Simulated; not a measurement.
# CH₇FOSi₂: a spread of methods and bases

How do the results and run time of CH₇FOSi₂ respond when the settings are drawn wide?

Method: the settings change from run to run; program: unnamed code, Gaussian basis.

## Step 1: The relaxed structure

The geometry comes from an earlier relaxation with PBE0-D4 in a triple-zeta def2 set; it is a stationary point, not always the lowest conformer.

SMILES `C[Si](O)(F)[SiH3]`, 12 atoms, charge 0, spin multiplicity 1.

Atoms are counted from 1 here; the program's logs count them from 0.

Bond lengths: C1–Si2 1.857 Å, C1–H6 1.093 Å, C1–H7 1.094 Å, C1–H8 1.093 Å, Si2–O3 1.640 Å, Si2–F4 1.608 Å, Si2–Si5 2.342 Å, O3–H9 0.959 Å, Si5–H10 1.489 Å, Si5–H11 1.488 Å, Si5–H12 1.486 Å. Angles: Si2–C1–H6 110.8°, Si2–C1–H7 110.8°, Si2–C1–H8 110.9°, H6–C1–H7 107.7°, H6–C1–H8 108.3°, H7–C1–H8 108.3°, C1–Si2–O3 112.1°, C1–Si2–F4 106.2°, C1–Si2–Si5 115.1°, O3–Si2–F4 109.1°, O3–Si2–Si5 105.8°, F4–Si2–Si5 108.5°, Si2–O3–H9 118.9°, Si2–Si5–H10 109.8°, Si2–Si5–H11 109.9°, Si2–Si5–H12 110.9°, H10–Si5–H11 108.3°, H10–Si5–H12 108.9° and more.

## Step 2: MP2/aug-cc-pVTZ

Set apart from the defaults: relativity set to scalar, correlated electrons set to all.

Input file in.yaml:

```yaml
crystal:
  periodic: [false, false, false]
  atoms:
    - {symbol: C, position_ang: [-1.714329, 0.185037, -0.068165]}
    - {symbol: Si, position_ang: [0.054841, 0.411082, 0.448994]}
    - {symbol: O, position_ang: [0.351282, -0.224478, 1.931237]}
    - {symbol: F, position_ang: [0.308166, 1.998252, 0.497933]}
    - {symbol: Si, position_ang: [1.638723, -0.549590, -0.984097]}
    - {symbol: H, position_ang: [-1.890054, 0.628703, -1.051184]}
    - {symbol: H, position_ang: [-2.391478, 0.669297, 0.642027]}
    - {symbol: H, position_ang: [-1.972078, -0.875434, -0.119659]}
    - {symbol: H, position_ang: [-0.240867, -0.009543, 2.654207]}
    - {symbol: H, position_ang: [1.496548, 0.025546, -2.349730]}
    - {symbol: H, position_ang: [1.416948, -2.018597, -1.071641]}
    - {symbol: H, position_ang: [3.019398, -0.295478, -0.495924]}
basis:
  gaussian: {orbitals: aug-cc-pVTZ}
hamiltonian: {xc: {name: HF}, pseudopotentials: {relativity: scalar}}
correlation: {method: mp2, electrons: all}
output: {forces: true}
```

Launch:

```
$ dft run in.yaml --threads 4 --pin off --events-out ev --progress --plain --max-ram 10444MiB
```

Log:

```text
Functional definition: HF
  name "HF"
  cite "Fock, Z. Phys. 61, 126 (1930) doi:10.1007/BF01340294"
  parent pbe
  exchange = exact_x
  correlation = 0
2256 factors; integrals over basis functions are off by at most 1.5e-3 eV
mean field evaluation 1: about -21643.8197 eV, gradient 4.9e1 eV
mean field evaluation 2: about -21644.0077 eV, gradient 4.9e1 eV
mean field evaluation 4: about -21648.9318 eV, gradient 4.2e0 eV
mean field evaluation 8: about -21649.0137 eV, gradient 2.7e-1 eV
mean field -21649.01401197 eV, -795.5865907110 hartree, gradient 2.0e-6 eV, S^2 0.000000; 0 other end points of the search recorded, 0 dependent functions left out
reference -21649.01401197 eV, -795.5865907110 hartree; 29, 29 occupied and 370, 370 virtual orbitals, 2256 factors
second order -30.42426188 eV of doubles, -0.00000000 eV of singles
the calculation of the forces begins
mean field evaluation 16: about -21648.7144 eV, gradient 1.6e0 eV
Total energy: -21679.43827385 eV, -796.7046617130 hartree
Relativity: scalar
Atom 0 at    -1.714329     0.185037    -0.068165 Å, force    -0.169114    -0.018444    -0.052332 eV/Å
Atom 1 at     0.054841     0.411082     0.448994 Å, force    -0.122988    -0.226640    -0.362502 eV/Å
Atom 2 at     0.351282    -0.224478     1.931237 Å, force     0.018371    -0.089174     0.301449 eV/Å
Atom 3 at     0.308166     1.998252     0.497933 Å, force     0.036210     0.283811     0.007018 eV/Å
Atom 4 at     1.638723    -0.549590    -0.984097 Å, force     0.101637    -0.060206    -0.076498 eV/Å
Atom 5 at    -1.890054     0.628703    -1.051184 Å, force     0.058756    -0.074376     0.178148 eV/Å
Atom 6 at    -2.391478     0.669297     0.642027 Å, force     0.148832    -0.083266    -0.113513 eV/Å
Atom 7 at    -1.972078    -0.875434    -0.119659 Å, force     0.065634     0.191130     0.017170 eV/Å
Atom 8 at    -0.240867    -0.009543     2.654207 Å, force     0.036847    -0.023773    -0.046999 eV/Å
Atom 9 at     1.496548     0.025546    -2.349730 Å, force     0.013921    -0.079114     0.197987 eV/Å
Atom 10 at     1.416948    -2.018597    -1.071641 Å, force     0.020332     0.212332     0.017404 eV/Å
Atom 11 at     3.019398    -0.295478    -0.495924 Å, force    -0.208439    -0.032279    -0.067332 eV/Å
Dipole moment:    -0.389385    -0.147757     0.077741 e Å
```

Wall time 49 s (4 threads of Arm Neoverse V1, shared host); peak memory 2.2 GiB.

Largest force 0.445 eV/Å, dipole 2.03 D.

## Step 3: wB97X-V/def2-TZVPD

Set apart from the defaults: finite nuclei, the search for lower states set to full.

Changes to in.yaml since step 2:

```diff
@@ -16,5 +16,5 @@
 basis:
-  gaussian: {orbitals: aug-cc-pVTZ}
-hamiltonian: {xc: {name: HF}, pseudopotentials: {relativity: scalar}}
-correlation: {method: mp2, electrons: all}
+  gaussian: {orbitals: def2-TZVPD, nuclear_model: gaussian}
+hamiltonian: {xc: {name: wB97X-V}}
+scf: {lower_state_search: full}
 output: {forces: true}
```

Launched as before.

Log:

```text
Functional definition: wB97X-V
  name "wB97X-V"
  cite "Mardirossian & Head-Gordon, Phys. Chem. Chem. Phys. 16, 9904 (2014) doi:10.1039/C3CP54374A"
  cite "Becke, J. Chem. Phys. 107, 8554 (1997) doi:10.1063/1.475007"
  cite "Vydrov & Van Voorhis, J. Chem. Phys. 133, 244103 (2010) doi:10.1063/1.3521275"
  parameter omega = 0.3/bohr
  parameter cx = 0.167
  parameter cx1 = 0.603
  parameter cx2 = 1.194
  parameter css0 = 0.556
  parameter css1 = -0.257
  parameter cos0 = 1.219
  parameter cos1 = -1.850
  parameter b = 6.0
  parameter c = 0.01
  exchange = spin_sum(e_x_unif_sr(omega)*poly(b97_u_x, 1 - cx, cx1, cx2)) + cx*exact_x_sr(omega) + exact_x_lr(omega)
  correlation = spin_sum(e_c_pw_same_spin*poly(b97_u_same, css0, css1))
      + integral(e_c_pw_opposite_spin*poly(b97_u_opposite, cos0, cos1)) + vv10(b, c)
1480 factors; their error is unknown
543 factors; integrals over basis functions are off by at most 1.4e-5 eV
mean field evaluation 1: about -21666.1728 eV, gradient 6.1e1 eV
mean field evaluation 2: about -21666.9584 eV, gradient 6.1e1 eV
mean field evaluation 4: about -21672.5295 eV, gradient 2.0e0 eV
mean field evaluation 8: about -21672.5508 eV, gradient 1.7e-1 eV
mean field evaluation 16: about -21672.5507 eV, gradient 1.3e-4 eV
mean field -21672.55071416 eV, -796.4515485628 hartree, gradient 2.9e-5 eV, S^2 0.000000; 0 other end points of the search recorded, 0 dependent functions left out
the calculation of the forces begins
reference -21672.55071109 eV, -796.4515484501 hartree; 29, 29 occupied and 237, 237 virtual orbitals, 1480 factors
Total energy: -21672.55071109 eV, -796.4515484501 hartree
Atom 0 at    -1.714329     0.185037    -0.068165 Å, force    -0.009106     0.010666     0.019772 eV/Å
Atom 1 at     0.054841     0.411082     0.448994 Å, force     0.035626    -0.125853    -0.194178 eV/Å
Atom 2 at     0.351282    -0.224478     1.931237 Å, force     0.046361    -0.057873     0.094162 eV/Å
Atom 3 at     0.308166     1.998252     0.497933 Å, force     0.027797     0.185624     0.010668 eV/Å
Atom 4 at     1.638723    -0.549590    -0.984097 Å, force     0.034278    -0.011573    -0.037626 eV/Å
Atom 5 at    -1.890054     0.628703    -1.051184 Å, force    -0.007588     0.022118    -0.047335 eV/Å
Atom 6 at    -2.391478     0.669297     0.642027 Å, force    -0.031591     0.015588     0.027710 eV/Å
Atom 7 at    -1.972078    -0.875434    -0.119659 Å, force    -0.018633    -0.054925    -0.002642 eV/Å
Atom 8 at    -0.240867    -0.009543     2.654207 Å, force    -0.044774     0.000558     0.101395 eV/Å
Atom 9 at     1.496548     0.025546    -2.349730 Å, force     0.003716    -0.013046     0.029900 eV/Å
Atom 10 at     1.416948    -2.018597    -1.071641 Å, force     0.003003     0.033285     0.005368 eV/Å
Atom 11 at     3.019398    -0.295478    -0.495924 Å, force    -0.039090    -0.004569    -0.007194 eV/Å
Dipole moment:    -0.401031    -0.149267     0.079939 e Å
```

Run time: 16 s. Hardware: 4 threads of Arm Neoverse V1, shared host; peak memory 1.2 GiB.

Largest force 0.234 eV/Å, dipole 2.09 D.

## Step 4: SPW92/cc-pVTZ

This run has unrestricted orbitals.

Changes to in.yaml since step 3:

```diff
@@ -16,5 +16,5 @@
 basis:
-  gaussian: {orbitals: def2-TZVPD, nuclear_model: gaussian}
-hamiltonian: {xc: {name: wB97X-V}}
-scf: {lower_state_search: full}
+  gaussian: {orbitals: cc-pVTZ}
+magnetization: {spin_polarized: true, initial_magnetization: 0}
+hamiltonian: {xc: {name: SPW92}}
 output: {forces: true}
```

Same command.

Log:

```text
Functional definition: SPW92
  name "SPW92"
  cite "Dirac, Proc. Camb. Phil. Soc. 26, 376 (1930) doi:10.1017/S0305004100016108"
  cite "Slater, Phys. Rev. 81, 385 (1951) doi:10.1103/PhysRev.81.385"
  cite "Perdew & Wang, Phys. Rev. B 45, 13244 (1992) doi:10.1103/PhysRevB.45.13244"
  exchange = slater_x
  correlation = pw_c
1447 factors; their error is unknown
mean field evaluation 1: about -21555.9747 eV, gradient 6.3e1 eV
mean field evaluation 2: about -21524.0036 eV, gradient 1.1e2 eV
mean field evaluation 4: about -21570.1377 eV, gradient 9.1e0 eV
mean field evaluation 8: about -21570.4614 eV, gradient 3.3e-1 eV
mean field evaluation 16: about -21570.3983 eV, gradient 1.9e-4 eV
mean field -21570.39832014 eV, -792.6975173242 hartree, gradient 1.0e-5 eV, S^2 0.000000; 0 other end points of the search recorded, 0 dependent functions left out
the calculation of the forces begins
reference -21570.39836273 eV, -792.6975188891 hartree; 29, 29 occupied and 227, 227 virtual orbitals, 1447 factors
Total energy: -21570.39836273 eV, -792.6975188891 hartree
Atom 0 at    -1.714329     0.185037    -0.068165 Å, force     0.352703     0.050693     0.101111 eV/Å
Atom 1 at     0.054841     0.411082     0.448994 Å, force    -0.109972    -0.311811    -0.251682 eV/Å
Atom 2 at     0.351282    -0.224478     1.931237 Å, force     0.429862    -0.178427    -0.354953 eV/Å
Atom 3 at     0.308166     1.998252     0.497933 Å, force     0.045621     0.274450     0.003692 eV/Å
Atom 4 at     1.638723    -0.549590    -0.984097 Å, force    -0.229046     0.142496     0.231508 eV/Å
Atom 5 at    -1.890054     0.628703    -1.051184 Å, force    -0.035539     0.112010    -0.244207 eV/Å
Atom 6 at    -2.391478     0.669297     0.642027 Å, force    -0.151059     0.126224     0.182033 eV/Å
Atom 7 at    -1.972078    -0.875434    -0.119659 Å, force    -0.051805    -0.263107    -0.012663 eV/Å
Atom 8 at    -0.240867    -0.009543     2.654207 Å, force    -0.381993     0.127829     0.462921 eV/Å
Atom 9 at     1.496548     0.025546    -2.349730 Å, force    -0.020676     0.072846    -0.166317 eV/Å
Atom 10 at     1.416948    -2.018597    -1.071641 Å, force    -0.027208    -0.184262    -0.012709 eV/Å
Atom 11 at     3.019398    -0.295478    -0.495924 Å, force     0.179111     0.031060     0.061264 eV/Å
Dipole moment:    -0.405623    -0.138599     0.107669 e Å
```

Run time: 2.6 s. Hardware: 4 threads of Arm Neoverse V1, shared host; peak memory 0.39 GiB.

Largest force 0.614 eV/Å, dipole 2.12 D, ⟨S²⟩ 0.000.

## Step 5: B3LYP5/def2-SVPD

Set apart from the defaults: multiplicity 3, restricted open-shell orbitals, high accuracy, the search for lower states set to off.

Changes to in.yaml since step 4:

```diff
@@ -16,5 +16,7 @@
 basis:
-  gaussian: {orbitals: cc-pVTZ}
-magnetization: {spin_polarized: true, initial_magnetization: 0}
-hamiltonian: {xc: {name: SPW92}}
+  gaussian: {orbitals: def2-SVPD}
+magnetization: {spin_polarized: false, initial_magnetization: 2}
+hamiltonian: {xc: {name: B3LYP5}}
+accuracy: high
+scf: {lower_state_search: off}
 output: {forces: true}
```

Launched as before.

Log:

```text
Functional definition: B3LYP5
  name "B3LYP5"
  cite "Stephens, Devlin, Chabalowski & Frisch, J. Phys. Chem. 98, 11623 (1994) doi:10.1021/j100096a001"
  cite "Becke, Phys. Rev. A 38, 3098 (1988) doi:10.1103/PhysRevA.38.3098"
  cite "Lee, Yang & Parr, Phys. Rev. B 37, 785 (1988) doi:10.1103/PhysRevB.37.785"
  cite "Vosko, Wilk & Nusair, Can. J. Phys. 58, 1200 (1980) doi:10.1139/p80-159"
  parameter a0 = 0.2
  parameter ax = 0.72
  parameter ac = 0.81
  exchange = (1 - a0 - ax)*slater_x + ax*b88_x + a0*exact_x
  correlation = (1 - ac)*vwn5_c + ac*lyp_c
these checks for a lower state are left out or cut short: stability, starts, cluster_reference, orbital_swaps, neighbouring_geometries, increment
3348 factors; integrals over basis functions are off by at most 3.9e-9 eV
mean field evaluation 1: about -21642.5197 eV, gradient 7.3e1 eV
mean field evaluation 2: about -21642.6552 eV, gradient 7.3e1 eV
mean field evaluation 4: about -21648.0813 eV, gradient 4.0e1 eV
mean field evaluation 8: about -21653.4128 eV, gradient 1.6e0 eV
mean field evaluation 16: about -21653.4527 eV, gradient 1.9e-1 eV
mean field evaluation 32: about -21653.4635 eV, gradient 2.4e-3 eV
mean field -21653.46354410 eV, -795.7501080008 hartree, gradient 6.3e-8 eV, S^2 2.000000; 0 other end points of the search recorded, 0 dependent functions left out
the calculation of the forces begins
reference -21653.46359515 eV, -795.7501098771 hartree; 30, 28 occupied and 140, 142 virtual orbitals, 3348 factors
Total energy: -21653.46359515 eV, -795.7501098771 hartree
Atom 0 at    -1.714329     0.185037    -0.068165 Å, force    -0.986204    -0.146467    -0.487185 eV/Å
Atom 1 at     0.054841     0.411082     0.448994 Å, force    -0.060285    -0.574291     0.217197 eV/Å
Atom 2 at     0.351282    -0.224478     1.931237 Å, force     0.299080    -0.617525     0.068722 eV/Å
Atom 3 at     0.308166     1.998252     0.497933 Å, force    -0.015683     1.407193    -0.311700 eV/Å
Atom 4 at     1.638723    -0.549590    -0.984097 Å, force     0.131759    -0.241427    -0.955498 eV/Å
Atom 5 at    -1.890054     0.628703    -1.051184 Å, force     0.115915     0.072621    -0.181626 eV/Å
Atom 6 at    -2.391478     0.669297     0.642027 Å, force    -0.263753     0.360111     0.434931 eV/Å
Atom 7 at    -1.972078    -0.875434    -0.119659 Å, force     0.133608    -0.144570     0.017429 eV/Å
Atom 8 at    -0.240867    -0.009543     2.654207 Å, force    -0.162615     0.001568     0.436480 eV/Å
Atom 9 at     1.496548     0.025546    -2.349730 Å, force    -0.239121     0.469578     0.150919 eV/Å
Atom 10 at     1.416948    -2.018597    -1.071641 Å, force     0.081013    -0.430385     0.439578 eV/Å
Atom 11 at     3.019398    -0.295478    -0.495924 Å, force     0.966285    -0.156406     0.170755 eV/Å
Dipole moment:    -0.530116    -0.152425     0.062484 e Å
Checks for a lower state left out: stability, starts, cluster_reference, orbital_swaps, neighbouring_geometries, increment
```

Wall time 23 s (4 threads of Arm Neoverse V1, shared host); peak memory 0.83 GiB.

Largest force 1.441 eV/Å, dipole 2.67 D.

## Step 6: wB97/ANO-RCC-VTZP

This run has multiplicity 3, restricted open-shell orbitals, coordinates scaled by 1.12, a grid of angular degree 11.

Input file in.yaml:

```yaml
crystal:
  periodic: [false, false, false]
  atoms:
    - {symbol: C, position_ang: [-1.920048, 0.207242, -0.076345]}
    - {symbol: Si, position_ang: [0.061422, 0.460412, 0.502874]}
    - {symbol: O, position_ang: [0.393436, -0.251415, 2.162986]}
    - {symbol: F, position_ang: [0.345146, 2.238043, 0.557685]}
    - {symbol: Si, position_ang: [1.835369, -0.615540, -1.102188]}
    - {symbol: H, position_ang: [-2.116861, 0.704148, -1.177326]}
    - {symbol: H, position_ang: [-2.678455, 0.749613, 0.719071]}
    - {symbol: H, position_ang: [-2.208727, -0.980486, -0.134018]}
    - {symbol: H, position_ang: [-0.269771, -0.010688, 2.972712]}
    - {symbol: H, position_ang: [1.676133, 0.028612, -2.631698]}
    - {symbol: H, position_ang: [1.586982, -2.260828, -1.200238]}
    - {symbol: H, position_ang: [3.381726, -0.330935, -0.555434]}
basis:
  gaussian: {orbitals: ANO-RCC-VTZP, final_grid: {core_spheres: 5, valence_spheres: 4, degree: 11}}
magnetization: {spin_polarized: false, initial_magnetization: 2}
hamiltonian: {xc: {name: wB97}}
output: {forces: true}
```

The command is unchanged.

Log:

```text
Functional definition: wB97
  name "wB97"
  cite "Chai & Head-Gordon, J. Chem. Phys. 128, 084106 (2008) doi:10.1063/1.2834918"
  cite "Becke, J. Chem. Phys. 107, 8554 (1997) doi:10.1063/1.475007"
  parameter omega = 0.4/bohr
  parameter cx1 = 1.13116
  parameter cx2 = -2.74915
  parameter cx3 = 12.0900
  parameter cx4 = -5.71642
  parameter css1 = -2.55352
  parameter css2 = 11.8926
  parameter css3 = -26.9452
  parameter css4 = 17.0927
  parameter cos1 = 3.99051
  parameter cos2 = -17.0066
  parameter cos3 = 1.07292
  parameter cos4 = 8.88211
  # The coefficients of nought are those of the uniform gas.
  exchange = spin_sum(e_x_unif_sr(omega)*poly(b97_u_x, 1, cx1, cx2, cx3, cx4)) + exact_x_lr(omega)
  correlation = spin_sum(e_c_pw_same_spin*poly(b97_u_same, 1, css1, css2, css3, css4))
      + integral(e_c_pw_opposite_spin*poly(b97_u_opposite, 1, cos1, cos2, cos3, cos4))
1739 factors; their error is unknown
658 factors; integrals over basis functions are off by at most 6.5e-5 eV
mean field evaluation 1: about -21696.8738 eV, gradient 6.2e1 eV
mean field evaluation 2: about -21677.9775 eV, gradient 1.1e2 eV
mean field evaluation 4: about -21704.2673 eV, gradient 1.0e1 eV
mean field evaluation 8: about -21704.8013 eV, gradient 5.1e-1 eV
mean field evaluation 16: about -21704.7684 eV, gradient 2.4e-2 eV
mean field evaluation 32: about -21704.7685 eV, gradient 5.2e-5 eV
mean field -21704.76847122 eV, -797.6355292968 hartree, gradient 2.6e-5 eV, S^2 2.000000; 5 other end points of the search recorded, 0 dependent functions left out
the calculation of the forces begins
reference -21704.76846554 eV, -797.6355290881 hartree; 30, 28 occupied and 226, 228 virtual orbitals, 1739 factors
Total energy: -21704.76846554 eV, -797.6355290881 hartree
Relativity: scalar
Atom 0 at    -1.920048     0.207242    -0.076345 Å, force    -1.987683    -0.365356    -0.734150 eV/Å
Atom 1 at     0.061422     0.460412     0.502874 Å, force    -3.299824     3.137970     5.048876 eV/Å
Atom 2 at     0.393436    -0.251415     2.162986 Å, force    -2.944946     1.939410     0.130136 eV/Å
Atom 3 at     0.345146     2.238043     0.557685 Å, force    -0.558883    -2.667691    -0.019468 eV/Å
Atom 4 at     1.835369    -0.615540    -1.102188 Å, force     4.125951    -2.675895    -3.800880 eV/Å
Atom 5 at    -2.116861     0.704148    -1.177326 Å, force     0.690148    -1.295429     2.916480 eV/Å
Atom 6 at    -2.678455     0.749613     0.719071 Å, force     2.143334    -1.339994    -1.923173 eV/Å
Atom 7 at    -2.208727    -0.980486    -0.134018 Å, force     0.873326     3.152597     0.196020 eV/Å
Atom 8 at    -0.269771    -0.010688     2.972712 Å, force     2.427038    -0.768771    -3.196009 eV/Å
Atom 9 at     1.676133     0.028612    -2.631698 Å, force     0.151665    -0.757212     1.935456 eV/Å
Atom 10 at     1.586982    -2.260828    -1.200238 Å, force     0.304532     1.948472     0.096761 eV/Å
Atom 11 at     3.381726    -0.330935    -0.555434 Å, force    -1.924657    -0.308101    -0.650049 eV/Å
Dipole moment:    -0.606941    -0.213972     0.002660 e Å
```

It took 40 s on 4 threads of Arm Neoverse V1, shared host; peak memory 1.6 GiB.

Largest force 6.799 eV/Å, dipole 3.09 D.

## Step 7: revPBE/def2-TZVPP

Set apart from the defaults: finite nuclei, D4 dispersion, the search for lower states set to off.

Input file in.yaml:

```yaml
crystal:
  periodic: [false, false, false]
  atoms:
    - {symbol: C, position_ang: [-1.714329, 0.185037, -0.068165]}
    - {symbol: Si, position_ang: [0.054841, 0.411082, 0.448994]}
    - {symbol: O, position_ang: [0.351282, -0.224478, 1.931237]}
    - {symbol: F, position_ang: [0.308166, 1.998252, 0.497933]}
    - {symbol: Si, position_ang: [1.638723, -0.549590, -0.984097]}
    - {symbol: H, position_ang: [-1.890054, 0.628703, -1.051184]}
    - {symbol: H, position_ang: [-2.391478, 0.669297, 0.642027]}
    - {symbol: H, position_ang: [-1.972078, -0.875434, -0.119659]}
    - {symbol: H, position_ang: [-0.240867, -0.009543, 2.654207]}
    - {symbol: H, position_ang: [1.496548, 0.025546, -2.349730]}
    - {symbol: H, position_ang: [1.416948, -2.018597, -1.071641]}
    - {symbol: H, position_ang: [3.019398, -0.295478, -0.495924]}
basis:
  gaussian: {orbitals: def2-TZVPP, nuclear_model: gaussian}
hamiltonian: {xc: {name: revPBE}, dispersion: d4}
scf: {lower_state_search: off}
```

Same command.

Log:

```text
Functional definition: revPBE
  name "revPBE"
  cite "Zhang & Yang, Phys. Rev. Lett. 80, 890 (1998) doi:10.1103/PhysRevLett.80.890"
  cite "Perdew, Burke & Ernzerhof, Phys. Rev. Lett. 77, 3865 (1996) doi:10.1103/PhysRevLett.77.3865"
  parameter kappa = 1.245
  parameter beta = 0.06672455060314922
  exchange = pbe_x(kappa = kappa, mu = beta*pi^2/3)
  correlation = pbe_c(beta = beta)
these checks for a lower state are left out or cut short: stability, starts, cluster_reference, orbital_swaps, neighbouring_geometries, increment
1476 factors; their error is unknown
mean field evaluation 1: about -21657.5477 eV, gradient 8.7e1 eV
mean field evaluation 2: about -21626.3658 eV, gradient 1.5e2 eV
mean field evaluation 4: about -21671.2202 eV, gradient 1.2e1 eV
mean field evaluation 8: about -21671.5099 eV, gradient 7.4e-2 eV
mean field evaluation 16: about -21671.4682 eV, gradient 6.7e-5 eV
mean field -21671.46824350 eV, -796.4117684999 hartree, gradient 5.5e-6 eV, S^2 0.000000; 0 other end points of the search recorded, 0 dependent functions left out
reference -21671.46830361 eV, -796.4117707089 hartree; 29, 29 occupied and 246, 246 virtual orbitals, 1476 factors
Total energy: -21672.21089297 eV, -796.4390603644 hartree
Checks for a lower state left out: stability, starts, cluster_reference, orbital_swaps, neighbouring_geometries, increment
```

Wall time 1.4 s (4 threads of Arm Neoverse V1, shared host); peak memory 0.37 GiB.

(Part 1 of 2 ends here.)
